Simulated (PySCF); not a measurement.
# From one method to the next for RbCd, part 2 of 3

PySCF 2.14.0; each run moves one setting of the base script, with the edits that it forces. The steps go on from the part before.

**6. Revtpss (UKS)**

Run 4 changes functional: none (Hartree–Fock) → revtpss; SCF type: UHF → UKS; step after the SCF: none → analyze.

Input file input.py:

```python
from pyscf import gto, dft

mol = gto.M(
    atom='Rb 0 0 0; Cd 0 0 3.633',
    basis='sto-3g',
    charge=0,
    spin=1,
    verbose=4,
)
mf = dft.UKS(mol, xc='revtpss')
mf.kernel()
mf.analyze()
print('orbital energies (hartree):', [e[max(0, n-3):n+3].round(4) for e, n in zip(mf.mo_energy, mol.nelec)])
```

Run with:

```console
$ OMP_NUM_THREADS=1 python input.py
```

The log of the run:

```text
PySCF version 2.14.0

[INPUT] verbose = 4
[INPUT] num. atoms = 2
[INPUT] num. electrons = 85
[INPUT] charge = 0
[INPUT] spin (= nelec alpha-beta = 2S) = 1
[INPUT] symmetry False subgroup None
[INPUT] Mole.unit = angstrom
[INPUT] Symbol           X                Y                Z      unit          X                Y                Z       unit  Magmom
[INPUT]  1 Rb     0.000000000000   0.000000000000   0.000000000000 AA    0.000000000000   0.000000000000   0.000000000000 Bohr   0.0
[INPUT]  2 Cd     0.000000000000   0.000000000000   3.633000000000 AA    0.000000000000   0.000000000000   6.865375010545 Bohr   0.0

nuclear repulsion = 258.689437543055
number of shells = 21
number of NR pGTOs = 147
number of NR cGTOs = 49
basis = sto-3g
ecp = {}

******** <class 'pyscf.dft.uks.UKS'> ********
method = UKS
initial guess = minao
damping factor = 0
level_shift factor = 0
DIIS = <class 'pyscf.scf.diis.CDIIS'>
diis_start_cycle = 1
diis_space = 8
diis_damp = 0
SCF conv_tol = 1e-09
SCF conv_tol_grad = None
SCF max_cycles = 50
direct_scf = True
direct_scf_tol = 1e-13
number electrons alpha = 43  beta = 42
XC library pyscf.dft.libxc version 7.0.0
    S. Lehtola, C. Steigemann, M. J.T. Oliveira, and M. A.L. Marques.,  SoftwareX 7, 1–5 (2018)
XC functionals = revtpss
    J. P. Perdew, A. Ruzsinszky, G. I. Csonka, L. A. Constantin, and J. Sun.,  Phys. Rev. Lett. 103, 026403 (2009)
    J. P. Perdew, A. Ruzsinszky, G. I. Csonka, L. A. Constantin, and J. Sun.,  Phys. Rev. Lett. 106, 179902 (2011)
    J. P. Perdew, A. Ruzsinszky, G. I. Csonka, L. A. Constantin, and J. Sun.,  Phys. Rev. Lett. 103, 026403 (2009)
    J. P. Perdew, A. Ruzsinszky, G. I. Csonka, L. A. Constantin, and J. Sun.,  Phys. Rev. Lett. 106, 179902 (2011)
radial grids:
    Treutler-Ahlrichs [JCP 102, 346 (1995); DOI:10.1063/1.469408] (M4) radial grids

becke partition: Becke, JCP 88, 2547 (1988); DOI:10.1063/1.454033
pruning grids: <function nwchem_prune>
grids dens level: 3
symmetrized grids: False
atomic radii adjust function: <function treutler_atomic_radii_adjust>
small_rho_cutoff = 0
Set gradient conv threshold to 3.16228e-05
tot grids = 44304
init E= -8303.66850707711
[... the frontier-level lines of each cycle are left out ...]

cycle= 1 E= -8320.51585736309  delta_E= -16.8  |g|= 0.247  |ddm|= 1.44
cycle= 2 E= -8320.04501281313  delta_E= 0.471  |g|= 0.48  |ddm|= 3.09
cycle= 3 E= -8320.54980094309  delta_E= -0.505  |g|= 0.156  |ddm|= 3.01
cycle= 4 E= -8320.58785114871  delta_E= -0.0381  |g|= 0.029  |ddm|= 0.985
cycle= 5 E= -8320.58816771278  delta_E= -0.000317  |g|= 0.0185  |ddm|= 0.23
cycle= 6 E= -8320.58903819196  delta_E= -0.00087  |g|= 0.00235  |ddm|= 0.134
cycle= 7 E= -8320.58904770652  delta_E= -9.51e-06  |g|= 0.00096  |ddm|= 0.019
cycle= 8 E= -8320.58904973932  delta_E= -2.03e-06  |g|= 0.000253  |ddm|= 0.00575
cycle= 9 E= -8320.58904996905  delta_E= -2.3e-07  |g|= 4.19e-05  |ddm|= 0.00256
cycle= 10 E= -8320.58904997736  delta_E= -8.31e-09  |g|= 4.59e-06  |ddm|= 0.000445
cycle= 11 E= -8320.58904997743  delta_E= -7.09e-11  |g|= 5.57e-07  |ddm|= 4.86e-05
Extra cycle  E= -8320.58904997743  delta_E= 1.82e-12  |g|= 1.22e-06  |ddm|= 1.37e-05
converged SCF energy = -8320.58904997743  <S^2> = 0.7563442  2S+1 = 2.0063342
**** SCF Summaries ****
Total Energy =                       -8320.589049977425020
Nuclear Repulsion Energy =             258.689437543055305
One-electron Energy =               -12071.007259116013302
Two-electron Energy =                 3491.728771595533544
Two-electron Coulomb Energy =         3741.201927953423365
DFT Exchange-Correlation Energy =     -249.473156357889650
**** MO energy ****
                             alpha | beta                alpha | beta
MO #1   energy= -933.17458280149   | -933.174397457612  occ= 1 | 1
MO #2   energy= -536.515665345431  | -536.514429420086  occ= 1 | 1
MO #3   energy= -133.747513049224  | -133.747179719992  occ= 1 | 1
MO #4   energy= -126.800301107336  | -126.800135627783  occ= 1 | 1
MO #5   energy= -126.800301107336  | -126.800135627782  occ= 1 | 1
MO #6   energy= -126.800251531031  | -126.799560706256  occ= 1 | 1
MO #7   energy= -69.3315386892547  | -69.3305880755693  occ= 1 | 1
MO #8   energy= -64.2076909811314  | -64.206899535119   occ= 1 | 1
MO #9   energy= -64.2076909811312  | -64.2068995351188  occ= 1 | 1
MO #10  energy= -64.2074954443766  | -64.2067073020147  occ= 1 | 1
MO #11  energy= -23.7224918158563  | -23.7221104120517  occ= 1 | 1
MO #12  energy= -21.0703136523679  | -21.069940721402   occ= 1 | 1
MO #13  energy= -21.0703136523678  | -21.0699407214019  occ= 1 | 1
MO #14  energy= -21.069030353155   | -21.0684691870544  occ= 1 | 1
MO #15  energy= -13.7040987030919  | -13.7036238533992  occ= 1 | 1
MO #16  energy= -13.7040981605624  | -13.703623319958   occ= 1 | 1
MO #17  energy= -13.7031982342364  | -13.7025166595794  occ= 1 | 1
MO #18  energy= -13.7028777323569  | -13.7025166595794  occ= 1 | 1
MO #19  energy= -13.7028777323569  | -13.7022497085777  occ= 1 | 1
MO #20  energy= -9.86283605273417  | -9.86171854027855  occ= 1 | 1
MO #21  energy= -7.6894215102275   | -7.68820035071335  occ= 1 | 1
MO #22  energy= -7.68942151022748  | -7.6882003507133   occ= 1 | 1
MO #23  energy= -7.6886372379502   | -7.68743054087358  occ= 1 | 1
MO #24  energy= -2.98639849788785  | -2.9841033132699   occ= 1 | 1
MO #25  energy= -2.95149905691254  | -2.95044648276241  occ= 1 | 1
MO #26  energy= -2.95149880719409  | -2.95044623239793  occ= 1 | 1
MO #27  energy= -2.95090844793865  | -2.94986661561999  occ= 1 | 1
MO #28  energy= -2.95090844793861  | -2.94986661561997  occ= 1 | 1
MO #29  energy= -2.95071179565813  | -2.94967349047962  occ= 1 | 1
MO #30  energy= -1.97022299796994  | -1.96835649157774  occ= 1 | 1
MO #31  energy= -1.97022299796991  | -1.96835649157771  occ= 1 | 1
MO #32  energy= -1.96932295417795  | -1.9655850782525   occ= 1 | 1
MO #33  energy= -1.01568290022871  | -1.01152072387421  occ= 1 | 1
MO #34  energy= -0.512299624129222 | -0.504645322049034 occ= 1 | 1
MO #35  energy= -0.512299624129185 | -0.504645322049013 occ= 1 | 1
MO #36  energy= -0.508421531078319 | -0.501071452277249 occ= 1 | 1
MO #37  energy= -0.0219010665014591 | -0.00960283594753342 occ= 1 | 1
MO #38  energy= 0.0777381545034296 | 0.0823081827041686 occ= 1 | 1
MO #39  energy= 0.0806224457766872 | 0.0823173367299931 occ= 1 | 1
MO #40  energy= 0.0806312767058784 | 0.0840430120168425 occ= 1 | 1
MO #41  energy= 0.0830264521748956 | 0.0848858289409163 occ= 1 | 1
MO #42  energy= 0.0830264521749172 | 0.084885828940929  occ= 1 | 1
MO #43  energy= 0.10640401007762   | 0.135076039319534  occ= 1 | 0
MO #44  energy= 0.203762751099533  | 0.211098811449982  occ= 0 | 0
MO #45  energy= 0.203762751099536  | 0.211098811450006  occ= 0 | 0
MO #46  energy= 0.205495678954942  | 0.227672672202682  occ= 0 | 0
MO #47  energy= 0.373873505519966  | 0.397181166360479  occ= 0 | 0
MO #48  energy= 0.373873505520156  | 0.397181166360517  occ= 0 | 0
MO #49  energy= 0.451634004023355  | 0.474314096128656  occ= 0 | 0

To work with the spin densities directly, `use mulliken_meta_spin()` only printing them here.

 ** Mulliken spin pop alpha/beta on meta-lowdin orthogonal AOs **
 ** Mulliken Spin Density (per AO)  **
spin_pop of  0 Rb 1s        0.00000
spin_pop of  0 Rb 2s        0.00002
spin_pop of  0 Rb 3s        0.00025
spin_pop of  0 Rb 4s        0.00156
spin_pop of  0 Rb 5s        0.73252
spin_pop of  0 Rb 2px      -0.00000
spin_pop of  0 Rb 2py      -0.00000
spin_pop of  0 Rb 2pz      -0.00000
spin_pop of  0 Rb 3px      -0.00001
spin_pop of  0 Rb 3py      -0.00001
spin_pop of  0 Rb 3pz      -0.00001
spin_pop of  0 Rb 4px      -0.00080
spin_pop of  0 Rb 4py      -0.00080
spin_pop of  0 Rb 4pz      -0.00084
spin_pop of  0 Rb 5px       0.00080
spin_pop of  0 Rb 5py       0.00080
spin_pop of  0 Rb 5pz       0.00074
spin_pop of  0 Rb 3dxy     -0.00000
spin_pop of  0 Rb 3dyz      0.00000
spin_pop of  0 Rb 3dz^2     0.00000
spin_pop of  0 Rb 3dxz      0.00000
spin_pop of  0 Rb 3dx2-y2    0.00000
spin_pop of  1 Cd 1s        0.00000
spin_pop of  1 Cd 2s        0.00000
spin_pop of  1 Cd 3s        0.00001
spin_pop of  1 Cd 4s        0.00010
spin_pop of  1 Cd 5s        0.04870
spin_pop of  1 Cd 2px      -0.00000
spin_pop of  1 Cd 2py      -0.00000
spin_pop of  1 Cd 2pz       0.00000
spin_pop of  1 Cd 3px      -0.00000
spin_pop of  1 Cd 3py      -0.00000
spin_pop of  1 Cd 3pz       0.00000
spin_pop of  1 Cd 4px      -0.00002
spin_pop of  1 Cd 4py      -0.00002
spin_pop of  1 Cd 4pz       0.00007
spin_pop of  1 Cd 5px       0.00013
spin_pop of  1 Cd 5py       0.00013
spin_pop of  1 Cd 5pz       0.16528
spin_pop of  1 Cd 3dxy     -0.00000
spin_pop of  1 Cd 3dyz     -0.00000
spin_pop of  1 Cd 3dz^2     0.00001
spin_pop of  1 Cd 3dxz     -0.00000
spin_pop of  1 Cd 3dx2-y2    0.00000
spin_pop of  1 Cd 4dxy     -0.00000
spin_pop of  1 Cd 4dyz     -0.00010
spin_pop of  1 Cd 4dz^2     0.05157
spin_pop of  1 Cd 4dxz     -0.00010
spin_pop of  1 Cd 4dx2-y2    0.00000
 ** Mulliken Spin Density (per atom)  **
spin density of  0 Rb =      0.73422
spin density of  1 Cd =      0.26578
 ** Mulliken pop alpha/beta on meta-lowdin orthogonal AOs **
 ** Mulliken pop       alpha | beta **
pop of  0 Rb 1s        1.00000 | 1.00000
pop of  0 Rb 2s        0.99999 | 0.99997
pop of  0 Rb 3s        0.99991 | 0.99966
pop of  0 Rb 4s        0.99971 | 0.99815
pop of  0 Rb 5s        0.83029 | 0.09777
pop of  0 Rb 2px       0.99999 | 0.99999
pop of  0 Rb 2py       0.99999 | 0.99999
pop of  0 Rb 2pz       0.99999 | 0.99999
pop of  0 Rb 3px       0.99967 | 0.99968
pop of  0 Rb 3py       0.99967 | 0.99968
pop of  0 Rb 3pz       0.99965 | 0.99967
pop of  0 Rb 4px       0.99655 | 0.99735
pop of  0 Rb 4py       0.99655 | 0.99735
pop of  0 Rb 4pz       0.99657 | 0.99741
pop of  0 Rb 5px       0.00400 | 0.00320
pop of  0 Rb 5py       0.00400 | 0.00320
pop of  0 Rb 5pz       0.01258 | 0.01184
pop of  0 Rb 3dxy      1.00000 | 1.00000
pop of  0 Rb 3dyz      1.00000 | 1.00000
pop of  0 Rb 3dz^2     1.00000 | 1.00000
pop of  0 Rb 3dxz      1.00000 | 1.00000
pop of  0 Rb 3dx2-y2    1.00000 | 1.00000
pop of  1 Cd 1s        1.00000 | 1.00000
pop of  1 Cd 2s        1.00000 | 1.00000
pop of  1 Cd 3s        0.99999 | 0.99998
pop of  1 Cd 4s        0.99996 | 0.99986
pop of  1 Cd 5s        0.98765 | 0.93895
pop of  1 Cd 2px       1.00000 | 1.00000
pop of  1 Cd 2py       1.00000 | 1.00000
pop of  1 Cd 2pz       1.00000 | 1.00000
pop of  1 Cd 3px       0.99996 | 0.99996
pop of  1 Cd 3py       0.99996 | 0.99996
pop of  1 Cd 3pz       0.99996 | 0.99996
pop of  1 Cd 4px       0.99883 | 0.99884
pop of  1 Cd 4py       0.99883 | 0.99884
pop of  1 Cd 4pz       0.99886 | 0.99879
pop of  1 Cd 5px       0.00141 | 0.00128
pop of  1 Cd 5py       0.00141 | 0.00128
pop of  1 Cd 5pz       0.17870 | 0.01342
pop of  1 Cd 3dxy      1.00000 | 1.00000
pop of  1 Cd 3dyz      1.00000 | 1.00000
pop of  1 Cd 3dz^2     1.00000 | 0.99999
pop of  1 Cd 3dxz      1.00000 | 1.00000
pop of  1 Cd 3dx2-y2    1.00000 | 1.00000
pop of  1 Cd 4dxy      1.00000 | 1.00000
pop of  1 Cd 4dyz      0.99959 | 0.99969
pop of  1 Cd 4dz^2     0.99617 | 0.94461
pop of  1 Cd 4dxz      0.99959 | 0.99969
pop of  1 Cd 4dx2-y2    1.00000 | 1.00000
In total            43.00000 | 42.00000
 ** Mulliken atomic charges   ( Nelec_alpha | Nelec_beta ) **
charge of  0Rb =      0.05598  (    18.83912     18.10490 )
charge of  1Cd =     -0.05598  (    24.16088     23.89510 )
Dipole moment(X, Y, Z, Debye): -0.00000, -0.00000, -2.44362
orbital energies (hartree): [array([0.083 , 0.083 , 0.1064, 0.2038, 0.2038, 0.2055]), array([0.084 , 0.0849, 0.0849, 0.1351, 0.2111, 0.2111])]
```

Wall time 5.1 s (1 thread of Arm Neoverse V2, shared host); peak memory 0.22 GiB.

Outcome: E(SCF) = -8320.589050 Eh, 11 cycles, ⟨S²⟩ = 0.756, μ = 2.44 D.

(Continued in part 3 of 3.)
